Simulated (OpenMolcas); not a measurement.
# Ir²⁺ among point charges: CASSCF and CASPT2 levels and susceptibility, part 2 of 2

Aim: the splitting of the states of Ir²⁺ in the field of 6 point charges, its lowest levels with spin-orbit coupling and its magnetic susceptibility.

OpenMolcas 26.06; ANO-RCC-VDZP, DKH2, active space 7 electrons in 5 orbitals (5d), orbitals: per spin and parity. Surroundings: 6 point charges of -0.85 e arranged as an octahedron (Oh), 1.84 Å from the ion. The steps go on from the part before.

## (6) CASPT2: IPEA 0.25, imaginary shift 0.1 (closed shells correlated: 5s 5p)

File a.inp:

```
>>> COPY JOB001 $Project.JobIph
&CASPT2
Multistate=10 1 2 3 4 5 6 7 8 9 10
NoMult
Frozen=14 16
IPEA=0.25
Imaginary=0.1
MaxIter=60
WThr=0.0 0.3 0.05
PrWF=0.5
NoMix
>>> COPY JOB002 $Project.JobIph
&CASPT2
Multistate=40 1 2 3 4 5 6 7 8 9 10 11 12 13 14 15 16 17 18 19 20 21 22
23 24 25 26 27 28 29 30 31 32 33 34 35 36 37 38 39 40
NoMult
Frozen=14 16
IPEA=0.25
Imaginary=0.1
MaxIter=60
WThr=0.0 0.3 0.05
PrWF=0.5
NoMix
```

Log:

```text
Orbital specifications:
      -----------------------

      Symmetry species                           1   2
                                                ag  au
      Frozen orbitals                           14  16
      Inactive orbitals                          1   3
      Active orbitals                            5   0
      Secondary orbitals                         7  13
      Deleted orbitals                           0   0
      Number of basis functions                 27  32
Type of calculation                        SS-CASPT2
      Fock operator                              state-specific
      IPEA shift                                 0.25
      Real shift                                 0.00
      Imaginary shift                            0.10
      The input orbitals will be transformed to quasi-canonical
Reference energy:      -17812.7761832046
      E2 (Non-variational):      -0.2611752410
      Shift correction:          -0.0002370207
      E2 (Variational):          -0.2614122617
      Total energy:          -17813.0375954663
      Residual norm:              0.0000002882
      Reference weight:           0.93778
      Contributions to the CASPT2 correlation energy
      Active & Virtual Only:         -0.1154633174
      One Inactive Excited:          -0.1051735953
      Two Inactive Excited:          -0.0405383283
Reference energy:      -17812.7761832046
      E2 (Non-variational):      -0.2609139321
      Shift correction:          -0.0002234808
      E2 (Variational):          -0.2611374130
      Total energy:          -17813.0373206175
      Residual norm:              0.0000002706
      Reference weight:           0.93814
      Contributions to the CASPT2 correlation energy
      Active & Virtual Only:         -0.1152533945
      One Inactive Excited:          -0.1051630054
      Two Inactive Excited:          -0.0404975322
::    CASPT2 Root  1     Total energy: -17813.03759547
::    CASPT2 Root  2     Total energy: -17813.03732062
::    CASPT2 Root  3     Total energy: -17813.03730595
::    CASPT2 Root  4     Total energy: -17812.99499484
::    CASPT2 Root  5     Total energy: -17812.99652236
::    CASPT2 Root  6     Total energy: -17812.99637415
::    CASPT2 Root  7     Total energy: -17812.94703915
::    CASPT2 Root  8     Total energy: -17812.95503769
::    CASPT2 Root  9     Total energy: -17812.95503453
::    CASPT2 Root 10     Total energy: -17812.95499732
Orbital specifications:
      -----------------------

      Symmetry species                           1   2
                                                ag  au
      Frozen orbitals                           14  16
      Inactive orbitals                          1   3
      Active orbitals                            5   0
      Secondary orbitals                         7  13
      Deleted orbitals                           0   0
      Number of basis functions                 27  32
Type of calculation                        SS-CASPT2
      Fock operator                              state-specific
      IPEA shift                                 0.25
      Real shift                                 0.00
      Imaginary shift                            0.10
      The input orbitals will be transformed to quasi-canonical
Reference energy:      -17812.7440610936
      E2 (Non-variational):      -0.2662635602
      Shift correction:          -0.0002015641
      E2 (Variational):          -0.2664651243
      Total energy:          -17813.0105262179
      Residual norm:              0.0000004949
      Reference weight:           0.93797
      Contributions to the CASPT2 correlation energy
      Active & Virtual Only:         -0.1191952037
      One Inactive Excited:          -0.1050077298
      Two Inactive Excited:          -0.0420606267
Reference energy:      -17812.7440610935
      E2 (Non-variational):      -0.2662229593
      Shift correction:          -0.0002010962
      E2 (Variational):          -0.2664240555
      Total energy:          -17813.0104851490
      Residual norm:              0.0000003897
      Reference weight:           0.93800
      Contributions to the CASPT2 correlation energy
      Active & Virtual Only:         -0.1191827729
      One Inactive Excited:          -0.1049809392
      Two Inactive Excited:          -0.0420592472
::    CASPT2 Root  1     Total energy: -17813.01052622
::    CASPT2 Root  2     Total energy: -17813.01048515
::    CASPT2 Root  3     Total energy: -17812.97756237
::    CASPT2 Root  4     Total energy: -17812.97759307
::    CASPT2 Root  5     Total energy: -17812.97759012
::    CASPT2 Root  6     Total energy: -17812.97549304
::    CASPT2 Root  7     Total energy: -17812.97545494
::    CASPT2 Root  8     Total energy: -17812.97365378
::    CASPT2 Root  9     Total energy: -17812.96251441
::    CASPT2 Root 10     Total energy: -17812.96253091
::    CASPT2 Root 11     Total energy: -17812.96253149
::    CASPT2 Root 12     Total energy: -17812.94476267
::    CASPT2 Root 13     Total energy: -17812.93478923
::    CASPT2 Root 14     Total energy: -17812.93491321
::    CASPT2 Root 15     Total energy: -17812.93494249
::    CASPT2 Root 16     Total energy: -17812.92944963
::    CASPT2 Root 17     Total energy: -17812.92944531
::    CASPT2 Root 18     Total energy: -17812.92879697
::    CASPT2 Root 19     Total energy: -17812.92539169
::    CASPT2 Root 20     Total energy: -17812.92466044
::    CASPT2 Root 21     Total energy: -17812.91229843
::    CASPT2 Root 22     Total energy: -17812.91228009
::    CASPT2 Root 23     Total energy: -17812.91217946
::    CASPT2 Root 24     Total energy: -17812.90156699
::    CASPT2 Root 25     Total energy: -17812.90159156
::    CASPT2 Root 26     Total energy: -17812.90158405
::    CASPT2 Root 27     Total energy: -17812.89357325
::    CASPT2 Root 28     Total energy: -17812.89397772
::    CASPT2 Root 29     Total energy: -17812.89475422
::    CASPT2 Root 30     Total energy: -17812.89477669
```

This run: 2.5 s of run time, 1 thread, shared host.

SS-CASPT2: lowest energy less the reference's lowest, -0.2612 hartree; reference weights 0.929 to 0.942.

Spin-free states, with their symmetry labels:

```csv
state,degeneracy,E (cm-1),free-ion L (%)
4T1,3,0,F (96)
2E,2,5904,G (48)
4T2,3,9096,F (100)
2T1,3,13130,G (56)
2T2,3,13726,G (69)
2T1,3,16435,P (65)
4T1,3,18081,P (96)
4A2,1,19834,F (100)
2A1,1,20333,G (100)
2T2,3,22502,H (62)
2T1,3,23742,H (68)
2E,2,24665,H (54)
2T2,3,27468,D (70)
2T1,3,29810,H (55)
2T2,3,31316,F (91)
2E,2,31524,G (50)
2A2,1,34472,F (100)
2T1,3,36144,F (69)
2E,2,49124,D (99)
2T2,3,51004,D (89)
```

With spin-orbit coupling:

| E (cm-1) | Degeneracy | Label | 2S+1 | g |
| --- | --- | --- | --- | --- |
| 0 | 2 | Γ6 | 4 | 4.82 4.82 4.82 |
| 870 | 4 | Γ8 | 4 |  |
| 3090 | 4 | Γ8 | 4 |  |
| 8090 | 2 | Γ7 | 4 | 0.02 0.02 0.02 |
| 10790 | 4 | Γ8 | 4 |  |
| 12160 | 4 | Γ8 | 2 |  |
| 14060 | 2 | Γ6 | 4 | 2.78 2.78 2.78 |
| 14750 | 2 | Γ7 | 4 | 0.84 0.84 0.84 |
| 15480 | 4 | Γ8 | 4 |  |
| 16570 | 4 | Γ8 | 2 |  |
| 18120 | 4 | Γ8 | 2 |  |
| 20080 | 2 | Γ7 | 4 | 1.39 1.39 1.39 |
| 20620 | 2 | Γ6 | 2 | 0.39 0.39 0.39 |
| 21720 | 4 | Γ8 | 4 |  |
| 22150 | 2 | Γ6 | 2 | 0.02 0.02 0.02 |
| 23940 | 4 | Γ8 | 2 |  |
| 24260 | 2 | Γ7 | 2 | 0.10 0.10 0.10 |
| 24740 | 4 | Γ8 | 4 |  |
| 25370 | 2 | Γ6 | 2 | 2.33 2.33 2.33 |
| 27680 | 4 | Γ8 | 2 |  |
| 28920 | 2 | Γ7 | 2 | 1.47 1.47 1.47 |
| 29470 | 4 | Γ8 | 2 |  |
| 30070 | 2 | Γ6 | 2 | 1.54 1.54 1.54 |
| 31990 | 4 | Γ8 | 2 |  |

Powder χT (cm³ K/mol): 2.19 at 2 K, 2.20 at 5 K, 2.22 at 10 K, 2.26 at 20 K, 2.37 at 50 K, 2.56 at 100 K, 2.75 at 150 K, 2.94 at 200 K, 3.11 at 250 K, 3.27 at 300 K.

A ligand-field fit to the states below 45000 cm-1 gives 10Dq = 9711 cm-1, B = 672 cm-1 and C = 3118 cm-1 (C/B = 4.64), with a deviation of 406 cm-1.

## (7) The methods side by side

A. CASSCF
B. SS-CASPT2, IPEA 0.25, imaginary shift 0.1 (closed shells correlated: 5s 5p)

```csv
method,ground state,first state of that spin (cm-1),first gap with spin-orbit (cm-1),χT at 300 K
A,4T1,4T2 8516,931.1,3.27
B,4T1,4T2 9096,866.5,3.27
```

## (8) Results

The summary covers parts 1 to 2.

| quantity | value |
| --- | --- |
| method | SS-CASPT2, IPEA 0.25, imaginary shift 0.1 (closed shells correlated: 5s 5p) |
| spin-free ground state | 4T1, 3-fold in its orbital part |
| first state of the same spin within the active space | 4T2 at 9100 cm⁻¹ |
| lowest level | 2-fold Γ6, g = 4.82, 4.82, 4.82 |
| next level | 866.5 cm⁻¹ |
| χT at 300 K | 3.27 cm³ K/mol |
| effective moment at 300 K | 5.11 μB |

Cost by method:

```csv
method,time of its own steps,time with the reference
A. CASSCF,6.9 s,6.9 s
"B. SS-CASPT2, IPEA 0.25, imaginary shift 0.1, +5s 5p",2.5 s,9.4 s
```

Times are of one thread on a shared host.

**Reading.** The spin-free ground state (4T1) comes to 96 % from free-ion F terms and keeps the highest spin of the shell. χT at 300 K is 3.27, against 1.88 cm³ K/mol for the spin alone, so orbital moment adds to it. An active space of the d shell alone favours high spin; real ions in strong fields can be low spin. A ligand-field fit to the states below 45000 cm-1 gives 10Dq = 9711 cm-1, B = 672 cm-1 and C = 3118 cm-1 (C/B = 4.64), with a deviation of 406 cm-1. CASPT2 does not keep the components of a term degenerate, and the means are used. The field of point charges can differ much from that of real complexes. With metal d orbitals alone active, the gaps between spin states are rough; where two lie within a few thousand cm-1, their order is open. Point charges carry no covalency, so the field is a model and not that of real ligands.

Time and hardware: of two timed runs behind this, the shorter took 2.5 s of wall time and the longer 6.9 s, on one thread (processor not recorded).
